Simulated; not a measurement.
# Al2O3: Ta on a Al site

What does Ta on a Al site do to the electrons of Al2O3 (R3m host)? The defect is relaxed in a supercell and its densities are compared with the perfect crystal's.

Computed with an electronic-structure code (DFT PBE, scalar-relativistic, plane waves, PAW, unless a step's input says otherwise).

**1. The structure to begin with**

Symmetry: R3m, No. 160, trigonal system. The conventional cell has a = 3.002 Å, b = 3.002 Å, c = 17.300 Å, α = 90.00°, β = 90.00°, γ = 120.00°. Al (site symmetry 3m) is surrounded by 6 O at 1.96 to 1.98 Å. Al (site symmetry 3m) is surrounded by 5 O at 1.73 to 1.96 Å. O (site symmetry 3m) is surrounded by 3 Al at 1.73 Å. O (site symmetry 3m) is surrounded by 4 Al at 1.92 to 1.98 Å. O (site symmetry 3m) is surrounded by 4 Al at 1.96 Å.

Structure file:

```
CELL_PARAMETERS angstrom
-3.00169 -5.19908 0.00000
7.50422 -2.59954 0.00000
0.00000 1.73303 11.53343
ATOMIC_POSITIONS crystal
Al 0.33627 0.13451 0.21059
Al 0.83627 0.13451 0.21059
Al 0.66961 0.46784 0.21059
Al 0.75294 0.30118 0.71059
Al 0.16961 0.46784 0.21059
Al 0.25294 0.30118 0.71059
Al 0.00294 0.80118 0.21059
Al 0.08628 0.63451 0.71059
Al 0.50294 0.80118 0.21059
Al 0.58628 0.63451 0.71059
Al 0.41961 0.96784 0.71059
Al 0.91961 0.96784 0.71059
Al 0.12781 0.05112 0.46011
Al 0.62781 0.05112 0.46011
Al 0.46114 0.38446 0.46011
Al 0.54448 0.21779 0.96011
Al 0.96114 0.38446 0.46011
Al 0.04448 0.21779 0.96011
Al 0.79448 0.71779 0.46011
Al 0.87781 0.55112 0.96011
Al 0.29448 0.71779 0.46011
Al 0.37781 0.55112 0.96011
Al 0.21114 0.88446 0.96011
Al 0.71114 0.88446 0.96011
O 0.40493 0.16197 0.45774
O 0.90493 0.16197 0.45774
O 0.73826 0.49530 0.45774
O 0.82159 0.32864 0.95774
O 0.23826 0.49530 0.45774
O 0.32160 0.32864 0.95774
O 0.07160 0.82864 0.45774
O 0.15493 0.66197 0.95774
O 0.57160 0.82864 0.45774
O 0.65493 0.66197 0.95774
O 0.48826 0.99530 0.95774
O 0.98826 0.99530 0.95774
O 0.17411 0.06965 0.62681
O 0.67412 0.06965 0.62681
O 0.50745 0.40298 0.62681
O 0.59078 0.23631 0.12682
O 0.00745 0.40298 0.62681
O 0.09078 0.23631 0.12682
O 0.84078 0.73631 0.62682
O 0.92412 0.56965 0.12681
O 0.34078 0.73631 0.62682
O 0.42412 0.56965 0.12681
O 0.25745 0.90298 0.12681
O 0.75745 0.90298 0.12681
O 0.08062 0.03225 0.29024
O 0.58062 0.03225 0.29024
O 0.41396 0.36558 0.29024
O 0.49729 0.19892 0.79024
O 0.91396 0.36558 0.29024
O 0.99729 0.19892 0.79024
O 0.74729 0.69892 0.29024
O 0.83062 0.53225 0.79024
O 0.24729 0.69892 0.29024
O 0.33062 0.53225 0.79024
O 0.16396 0.86558 0.79024
O 0.66396 0.86558 0.79024
```

The runs take a perfect supercell of 60 atoms; the defect goes to fractional position (0.336, 0.135, 0.211).

**2. The perfect supercell**

The input, input.yaml:

```yaml
crystal:
  lattice:
    - [-3.001686, -5.199075, -1.0e-06]
    - [7.504216, -2.599537, 0.0]
    - [0.0, 1.733025, 11.533428]
  atoms:
    - { symbol: Al, position: [0.336275, 0.13451, 0.210591] }
    - { symbol: Al, position: [0.836275, 0.13451, 0.210591] }
    - { symbol: Al, position: [0.669609, 0.467844, 0.210593] }
    - { symbol: Al, position: [0.752942, 0.301177, 0.710592] }
    - { symbol: Al, position: [0.169609, 0.467844, 0.210593] }
    - { symbol: Al, position: [0.252942, 0.301177, 0.710592] }
    - { symbol: Al, position: [0.002942, 0.801177, 0.210592] }
    - { symbol: Al, position: [0.086275, 0.63451, 0.710591] }
    - { symbol: Al, position: [0.502942, 0.801177, 0.210592] }
    - { symbol: Al, position: [0.586275, 0.63451, 0.710591] }
    - { symbol: Al, position: [0.419609, 0.967844, 0.710593] }
    - { symbol: Al, position: [0.919609, 0.967844, 0.710593] }
    - { symbol: Al, position: [0.127808, 0.051123, 0.460109] }
    - { symbol: Al, position: [0.627808, 0.051123, 0.460109] }
    - { symbol: Al, position: [0.461142, 0.384457, 0.460111] }
    - { symbol: Al, position: [0.544475, 0.21779, 0.96011] }
    - { symbol: Al, position: [0.961142, 0.384457, 0.460111] }
    - { symbol: Al, position: [0.044475, 0.21779, 0.96011] }
    - { symbol: Al, position: [0.794475, 0.71779, 0.46011] }
    - { symbol: Al, position: [0.877808, 0.551123, 0.960109] }
    - { symbol: Al, position: [0.294475, 0.71779, 0.46011] }
    - { symbol: Al, position: [0.377808, 0.551123, 0.960109] }
    - { symbol: Al, position: [0.211142, 0.884457, 0.960111] }
    - { symbol: Al, position: [0.711142, 0.884457, 0.960111] }
    - { symbol: O, position: [0.404928, 0.161971, 0.457741] }
    - { symbol: O, position: [0.904928, 0.161971, 0.457741] }
    - { symbol: O, position: [0.738262, 0.495305, 0.457743] }
    - { symbol: O, position: [0.821595, 0.328638, 0.957742] }
    - { symbol: O, position: [0.238262, 0.495305, 0.457743] }
    - { symbol: O, position: [0.321595, 0.328638, 0.957742] }
    - { symbol: O, position: [0.071595, 0.828638, 0.457742] }
    - { symbol: O, position: [0.154928, 0.661971, 0.957741] }
    - { symbol: O, position: [0.571595, 0.828638, 0.457742] }
    - { symbol: O, position: [0.654928, 0.661971, 0.957741] }
    - { symbol: O, position: [0.488262, 0.995305, 0.957743] }
    - { symbol: O, position: [0.988262, 0.995305, 0.957743] }
    - { symbol: O, position: [0.174115, 0.069646, 0.626814] }
    - { symbol: O, position: [0.674115, 0.069646, 0.626814] }
    - { symbol: O, position: [0.507448, 0.402979, 0.626813] }
    - { symbol: O, position: [0.590782, 0.236313, 0.126815] }
    - { symbol: O, position: [0.007448, 0.402979, 0.626813] }
    - { symbol: O, position: [0.090782, 0.236313, 0.126815] }
    - { symbol: O, position: [0.840782, 0.736313, 0.626815] }
    - { symbol: O, position: [0.924115, 0.569646, 0.126814] }
    - { symbol: O, position: [0.340782, 0.736313, 0.626815] }
    - { symbol: O, position: [0.424115, 0.569646, 0.126814] }
    - { symbol: O, position: [0.257448, 0.902979, 0.126813] }
    - { symbol: O, position: [0.757448, 0.902979, 0.126813] }
    - { symbol: O, position: [0.080623, 0.032249, 0.290242] }
    - { symbol: O, position: [0.580623, 0.032249, 0.290242] }
    - { symbol: O, position: [0.413956, 0.365582, 0.290241] }
    - { symbol: O, position: [0.49729, 0.198916, 0.790243] }
    - { symbol: O, position: [0.913956, 0.365582, 0.290241] }
    - { symbol: O, position: [0.99729, 0.198916, 0.790243] }
    - { symbol: O, position: [0.74729, 0.698916, 0.290243] }
    - { symbol: O, position: [0.830623, 0.532249, 0.790242] }
    - { symbol: O, position: [0.24729, 0.698916, 0.290243] }
    - { symbol: O, position: [0.330623, 0.532249, 0.790242] }
    - { symbol: O, position: [0.163956, 0.865582, 0.790241] }
    - { symbol: O, position: [0.663956, 0.865582, 0.790241] }
basis:
  ecutwfc: 420
  fft_grid_basis: typed
kpoints:
  mp_grid: { grid: [2, 2, 1] }
hamiltonian:
  xc: pbe
  pseudopotentials: { kind: paw }
scf:
  occupations: { method: gaussian, width: 0.05 }
output:
  forces: true
  stress: false
  eigenvalues: true
  bader: false
  write_density: true
  volumetric_format: npy
```

The run is started by

```
$ dft run input.yaml --threads 4 --pin off --max-ram 10240MiB --backend cpu --events-out ev --progress --plain --runs-dir out
```

The program printed (excerpt; [...] marks lines left out):

```text
Warning: the atoms were moved onto the symmetric positions of the space group found under crystal.symmetry.tolerance 1.0e-5 (fractional; no operation is sought that the atoms, as they stand in a round, miss by more than twice it, and no atom is moved by as much as it), and the run uses [...]
Warning: RAYON_NUM_THREADS=4 ignored (pool sized by the plan → 4); use --threads N
[...]
Pseudopotentials: kind: paw
Pseudopotential: Al, paw, valence charge 3, recommended cutoff 420 eV (normal), Al.paw
Pseudopotential: O, paw, valence charge 6, recommended cutoff 420 eV (normal), O.paw
Functional definition: PBE
[...]
Crystal: 60 atoms, lattice volume = 539.972 Å³
Basis set: ecut = 420 eV, 10503 PW (Γ), exchange–correlation on 90×108×160 points (8 copies of the dense FFT grid, shifted against one another)
[...]
k-points: 4
[...]
SCF iter   1: F=—  HF=-33411.731054 eV  |F-HF|=—  |Δ(HF+E_count)|=         —  Δρ=2.61e-3  dr2=5.18e-2  ethr=1.77e-3  ⟨swp⟩=6.0  Hψ=3633  notcnv=0  defer=133
[...]
SCF iter   8: F=-33411.720927 eV  HF=-33411.720928 eV  |F-HF|=4.77e-8  |Δ(HF+E_count)|=   4.61e-8  Δρ=4.27e-6  dr2=6.52e-8  ethr=3.47e-11  ⟨swp⟩=11.0  Hψ=2901  notcnv=0
[...]
SCF converged after 8 iterations
Free energy (F): -33411.720927 eV
[...]
E sigma→0 (E₀):  -33411.720927 eV
Fermi energy:    10.003324 eV
[...]
--- Forces (eV/Å), atoms counted from 1 ---
  atom   1  Al    -0.00021301     0.00023414    -0.02151899
  atom   2  Al    -0.00021301     0.00023414    -0.02151899
  atom   3  Al    -0.00021301     0.00023414    -0.02151899
  atom   4  Al    -0.00021301     0.00023414    -0.02151899
  atom   5  Al    -0.00021301     0.00023414    -0.02151899
  atom   6  Al    -0.00021301     0.00023414    -0.02151899
  atom   7  Al    -0.00021301     0.00023414    -0.02151899
  atom   8  Al    -0.00021301     0.00023414    -0.02151899
[...]
--- Band table (eV) ---
[...]
```

Run time: 6.3 s. Hardware: 4 threads of Arm Neoverse V1, shared host; peak memory 2 GiB.

**3. Relaxing the defect cell**

Atoms within 3.2 Å of the site are nudged at random by about 0.03 Å, and the nearest get small starting moments, so that symmetry and spin can break.

Edit input.yaml of step 2 so:

```diff
@@ -6,11 +6,11 @@
   atoms:
-    - { symbol: Al, position: [0.336275, 0.13451, 0.210591] }
-    - { symbol: Al, position: [0.836275, 0.13451, 0.210591] }
-    - { symbol: Al, position: [0.669609, 0.467844, 0.210593] }
+    - { symbol: Ta, position: [0.3336276318, 0.1358559153, 0.2116906608], spin: 0.5 }
+    - { symbol: Al, position: [0.8387509446, 0.1357989481, 0.2085269994] }
+    - { symbol: Al, position: [0.6605633497, 0.4668778999, 0.2153311461] }
     - { symbol: Al, position: [0.752942, 0.301177, 0.710592] }
-    - { symbol: Al, position: [0.169609, 0.467844, 0.210593] }
+    - { symbol: Al, position: [0.1804393861, 0.4698874783, 0.2115210472] }
     - { symbol: Al, position: [0.252942, 0.301177, 0.710592] }
-    - { symbol: Al, position: [0.002942, 0.801177, 0.210592] }
+    - { symbol: Al, position: [-0.0004427085, 0.7972461634, 0.2103646839] }
     - { symbol: Al, position: [0.086275, 0.63451, 0.710591] }
-    - { symbol: Al, position: [0.502942, 0.801177, 0.210592] }
+    - { symbol: Al, position: [0.4981389607, 0.8018043469, 0.2069420355] }
     - { symbol: Al, position: [0.586275, 0.63451, 0.710591] }
@@ -30,3 +30,3 @@
     - { symbol: Al, position: [0.711142, 0.884457, 0.960111] }
-    - { symbol: O, position: [0.404928, 0.161971, 0.457741] }
+    - { symbol: O, position: [0.3965476981, 0.1581208158, 0.4609481778] }
     - { symbol: O, position: [0.904928, 0.161971, 0.457741] }
@@ -45,5 +45,5 @@
     - { symbol: O, position: [0.507448, 0.402979, 0.626813] }
-    - { symbol: O, position: [0.590782, 0.236313, 0.126815] }
+    - { symbol: O, position: [0.5899663858, 0.2386283168, 0.1283109206], spin: 0.5 }
     - { symbol: O, position: [0.007448, 0.402979, 0.626813] }
-    - { symbol: O, position: [0.090782, 0.236313, 0.126815] }
+    - { symbol: O, position: [0.0957815851, 0.234926014, 0.1240363959], spin: 0.5 }
     - { symbol: O, position: [0.840782, 0.736313, 0.626815] }
@@ -52,7 +52,7 @@
     - { symbol: O, position: [0.424115, 0.569646, 0.126814] }
-    - { symbol: O, position: [0.257448, 0.902979, 0.126813] }
+    - { symbol: O, position: [0.2572267617, 0.9072999217, 0.126520195], spin: 0.5 }
     - { symbol: O, position: [0.757448, 0.902979, 0.126813] }
-    - { symbol: O, position: [0.080623, 0.032249, 0.290242] }
-    - { symbol: O, position: [0.580623, 0.032249, 0.290242] }
-    - { symbol: O, position: [0.413956, 0.365582, 0.290241] }
+    - { symbol: O, position: [0.0888213261, 0.0318093268, 0.2866070138], spin: 0.5 }
+    - { symbol: O, position: [0.5799396769, 0.03800992, 0.2909781151], spin: 0.5 }
+    - { symbol: O, position: [0.4173008536, 0.3643287047, 0.291809903], spin: 0.5 }
     - { symbol: O, position: [0.49729, 0.198916, 0.790243] }
@@ -66,2 +66,4 @@
     - { symbol: O, position: [0.663956, 0.865582, 0.790241] }
+magnetization:
+  spin_polarized: true
 basis:
@@ -79,5 +81,10 @@
   stress: false
-  eigenvalues: true
+  eigenvalues: false
   bader: false
-  write_density: true
+  write_density: false
   volumetric_format: npy
+  populations: true
+relax:
+  adjacent_minimum: "off"
+  max_steps: 30
+  f_tol: 0.05
```

The run is started by

```
$ dft run input.yaml --threads 4 --pin off --max-ram 10240MiB --backend cpu --events-out ev --progress --plain --runs-dir out
```

The program printed:

```text
settings of this run that can trade accuracy for cost: output.eigenvalues: false. Do not mix this run's numbers with those of runs without the same settings; the input reference describes each key
Warning: RAYON_NUM_THREADS=4 ignored (pool sized by the plan → 4); use --threads N
Engine: dft, aarch64-unknown-linux-gnu
[... 1 set-up line as earlier in the session ...]
Pseudopotential: Ta, paw, valence charge 13, recommended cutoff 420 eV (normal), Ta.paw
[... 3 set-up lines as earlier in the session ...]
  parameter kappa = 0.804
  parameter beta = 0.06672455060314922
  exchange = pbe_x(kappa = kappa, mu = beta*pi^2/3)
  correlation = pbe_c(beta = beta)
Crystal: 60 atoms, lattice volume = 539.972 Å³
Basis set: ecut = 420 eV, 10503 PW (Γ), exchange–correlation on 90×108×160 points (8 copies of the dense FFT grid, shifted against one another)
Bands: 211, of which v1, the nominal top of the filled ones, is band 149 counted from 1 (148 counted from 0)
Symmetry: 1 space group operations
Space group: P1 (ITA 1), of the structure as read, at distance tolerance 8.1e-5 Å
Magnetic group: BNS 1.1 (UNI 1), of the structure as read, at distance tolerance 8.1e-5 Å
k-points: 4
Non-local potential: Ta, projectors of the file, l = 0: 3, l = 1: 2, l = 2: 2, l = 3: 1
Non-local potential: Al, projectors of the file, l = 0: 2, l = 1: 2, l = 2: 1
Non-local potential: O, projectors of the file, l = 0: 2, l = 1: 2, l = 2: 1
PAW form: soft (Blöchl's): semilocal exchange-correlation on the pseudo side does not see the compensation charge
PAW one-centre angular grid: Ta, 590 points (default); XC on 64 Gauss nodes
PAW one-centre angular grid: Al, 110 points (default); XC on 64 Gauss nodes
PAW one-centre angular grid: O, 110 points (default); XC on 64 Gauss nodes
Initial density: superposition of atomic densities (chi_scale 0.1, normalization cell, long waves kept (reshape's long-wave potential 0.76 eV rms))
Starting moments: Σ|m| = 3.5 μB on 7 of 60 sites
Initial wavefunctions: pseudopotential atomic-orbital guess
Functional: x = pbe(κ = 0.804, μ = 0.2195149727645171), c = pbe(β = 0.06672455060314922)
SCF iter   1: F=—  HF=-42802.525227 eV  |F-HF|=—  |Δ(HF+E_count)|=         —  Δρ=6.51e-2 (↑6.30e-2 ↓6.51e-2)  dr2=9.55e1  dr2_m=9.04e-1  M=1.055 μB ∫|m|=1.201 μB  β_m=0.30  ethr=3.10e-3  ⟨swp⟩=6.0  Hψ=7298  notcnv=0  defer=284
Mixer restart at iter 1: flushing history
preconditioner: auto → Kerker (q_TF=auto, 2.471 Å⁻¹)  [metal: Δε(μ)=0.030 eV  Ē_g=17.351 eV  σ=0.050 eV  W_gap=0.33  n_scr=140 (ndim 8)  ℏωp=27.2 eV  f_vac=0.000  D(μ)=11.08/eV (n_scr^D=64)]
spin=Collinear: Kerker preconditioning applied to the charge; magnetization (m = ρ↑ − ρ↓) channel mixes plain (no charge-response kernel on spin).
SCF iter   2: F=—  HF=-42796.492605 eV  |F-HF|=—  |Δ(HF+E_count)|=    6.03e0  Δρ=3.89e-2 (↑3.59e-2 ↓3.89e-2)  dr2=3.98e1  dr2_m=5.25e-1  M=1.167 μB ∫|m|=1.253 μB  β_m=0.50  ethr=3.10e-3  ⟨swp⟩=2.8  Hψ=3115  notcnv=0  defer=444
SCF iter   3: F=—  HF=-42800.285065 eV  |F-HF|=—  |Δ(HF+E_count)|=    3.79e0  Δρ=1.59e-2 (↑1.50e-2 ↓1.59e-2)  dr2=9.30e0  dr2_m=9.82e-2  M=1.457 μB ∫|m|=1.478 μB  β_m=0.75  ethr=3.10e-3  ⟨swp⟩=2.9  Hψ=3096  notcnv=0  defer=444
SCF iter   4: F=—  HF=-42800.040332 eV  |F-HF|=—  |Δ(HF+E_count)|=   2.45e-1  Δρ=5.06e-3 (↑5.06e-3 ↓4.43e-3)  dr2=2.11e0  dr2_m=2.55e-2  M=1.944 μB ∫|m|=1.976 μB  β_m=0.87  ethr=3.10e-3  ⟨swp⟩=2.8  Hψ=2353  notcnv=0  defer=441
SCF iter   5: F=—  HF=-42800.062939 eV  |F-HF|=—  |Δ(HF+E_count)|=   2.26e-2  Δρ=3.51e-3 (↑3.51e-3 ↓3.15e-3)  dr2=8.90e-1  dr2_m=1.02e-2  M=1.717 μB ∫|m|=1.875 μB  β_m=0.86  ethr=7.08e-4  ⟨swp⟩=2.5  Hψ=2572  notcnv=0  defer=444
SCF iter   6: F=—  HF=-42799.986405 eV  |F-HF|=—  |Δ(HF+E_count)|=   7.65e-2  Δρ=2.60e-3 (↑2.60e-3 ↓1.90e-3)  dr2=4.32e-1  dr2_m=7.82e-3  M=1.505 μB ∫|m|=1.768 μB  β_m=0.93  ethr=2.99e-4  ⟨swp⟩=2.1  Hψ=1877  notcnv=0  defer=444
[... 141 lines left out ...]
    - { symbol: O, position: [0.4897316138140851, 0.9953374819789993, 0.9599304578650658] }
    - { symbol: O, position: [0.9881022880765133, 0.9956869305070603, 0.959855027361646] }
    - { symbol: O, position: [0.17561577012666912, 0.07009817003862229, 0.6259571949744751] }
    - { symbol: O, position: [0.6726172147224234, 0.07032264255769687, 0.6265543417334107] }
    - { symbol: O, position: [0.5067260852980955, 0.4001107771737959, 0.6267032111819917] }
    - { symbol: O, position: [0.616228818178499, 0.2491716901024279, 0.12544793722507777] }
    - { symbol: O, position: [0.007388140819340749, 0.4023892957633048, 0.6279047885984783] }
    - { symbol: O, position: [0.07143545776366476, 0.2504067045729061, 0.1258134332727772] }
    - { symbol: O, position: [0.8412873987879381, 0.7381129139271149, 0.627546796176423] }
    - { symbol: O, position: [0.9234926697267716, 0.570765530737694, 0.1263324343012066] }
    - { symbol: O, position: [0.34118849461399114, 0.7369639929346105, 0.627832182728856] }
    - { symbol: O, position: [0.42515429138345545, 0.5708568557415741, 0.12562951375579615] }
    - { symbol: O, position: [0.251500597296996, 0.8793291579502492, 0.125344382467924] }
    - { symbol: O, position: [0.7566648950141336, 0.8992558960147982, 0.12484930393337983] }
    - { symbol: O, position: [0.06198268860937961, 0.023539049162633188, 0.2908121249853974] }
    - { symbol: O, position: [0.5949962404871217, 0.022088602612941884, 0.290518996654076] }
    - { symbol: O, position: [0.4186396986411941, 0.384737786159499, 0.2918575484400034] }
    - { symbol: O, position: [0.4950758245068979, 0.19748114010414541, 0.7903066440609499] }
    - { symbol: O, position: [0.9154330500224414, 0.3692900859587645, 0.2949400644636831] }
    - { symbol: O, position: [0.9985945161661792, 0.1971878869230853, 0.7899066961785975] }
    - { symbol: O, position: [0.7487750876534134, 0.6973811141866135, 0.2915807849989932] }
    - { symbol: O, position: [0.8291953068108149, 0.5330524326146925, 0.7887998325315628] }
    - { symbol: O, position: [0.24589334262092957, 0.6986492000027091, 0.2931426356485419] }
    - { symbol: O, position: [0.33151719245343786, 0.5313690690332584, 0.7898658676415965] }
    - { symbol: O, position: [0.16459749788616418, 0.8674176754783477, 0.790816430975184] }
    - { symbol: O, position: [0.6643661620504576, 0.8669225772038373, 0.7909608625226898] }
--- Löwdin populations: 60 sites ---
  site symbol       q [e]    m [muB]
     0     Ta     11.7388     1.7051
     1     Al      1.7737     0.0233
     2     Al      1.7534     0.0097
     3     Al      1.7382     0.0007
     4     Al      1.7535     0.0102
     5     Al      1.7402     0.0002
     6     Al      1.7526     0.0097
     7     Al      1.7385     0.0006
     8     Al      1.7527     0.0103
     9     Al      1.7393     0.0006
    10     Al      1.7411     0.0003
    11     Al      1.7410     0.0005
    12     Al      1.6676     0.0021
    13     Al      1.6675     0.0020
    14     Al      1.6690     0.0019
    15     Al      1.6771     0.0186
    16     Al      1.6675     0.0010
    17     Al      1.6773     0.0186
    18     Al      1.6595     0.0006
    19     Al      1.6592     0.0018
    20     Al      1.6635     0.0009
    21     Al      1.6629     0.0024
    22     Al      1.6796     0.0184
    23     Al      1.6668     0.0035
    24      O      6.8440     0.0123
    25      O      6.8493    -0.0000
    26      O      6.8506     0.0001
    27      O      6.8485     0.0010
    28      O      6.8510     0.0002
    29      O      6.8502     0.0100
    30      O      6.8495     0.0001
    31      O      6.8481     0.0008
    32      O      6.8492     0.0000
    33      O      6.8497     0.0006
    34      O      6.8491     0.0105
    35      O      6.8491     0.0109
    36      O      6.7779     0.0003
    37      O      6.7770     0.0004
    38      O      6.7776     0.0004
    39      O      6.7339     0.0078
    40      O      6.7771     0.0001
    41      O      6.7348     0.0085
    42      O      6.7757     0.0002
    43      O      6.7812     0.0008
    44      O      6.7754     0.0002
    45      O      6.7809     0.0014
    46      O      6.7408     0.0128
    47      O      6.7813     0.0022
    48      O      6.7520     0.0040
    49      O      6.7524     0.0048
    50      O      6.7568     0.0085
    51      O      6.7905     0.0002
    52      O      6.7919     0.0044
    53      O      6.7895     0.0004
    54      O      6.7928     0.0006
    55      O      6.7905     0.0001
    56      O      6.7919     0.0024
    57      O      6.7893     0.0006
    58      O      6.7894     0.0003
    59      O      6.7887     0.0014
  spilling = 0.007522 (of n_electrons = 298.000000)
settings of this run that can trade accuracy for cost: output.eigenvalues: false. Do not mix this run's numbers with those of runs without the same settings; the input reference describes each key
```

Wall time 2.5 min (4 threads of Arm Neoverse V1, shared host); peak memory 2.5 GiB.

```
step  energy from step 1 (eV)  largest force component (eV/Å)
   1                    0.000                           5.091
   2                   -2.014                           1.491
   3                   -2.281                           0.827
   4                   -2.430                           0.149
   5                   -2.436                           0.031
```

(Part 1 of 3 ends here.)
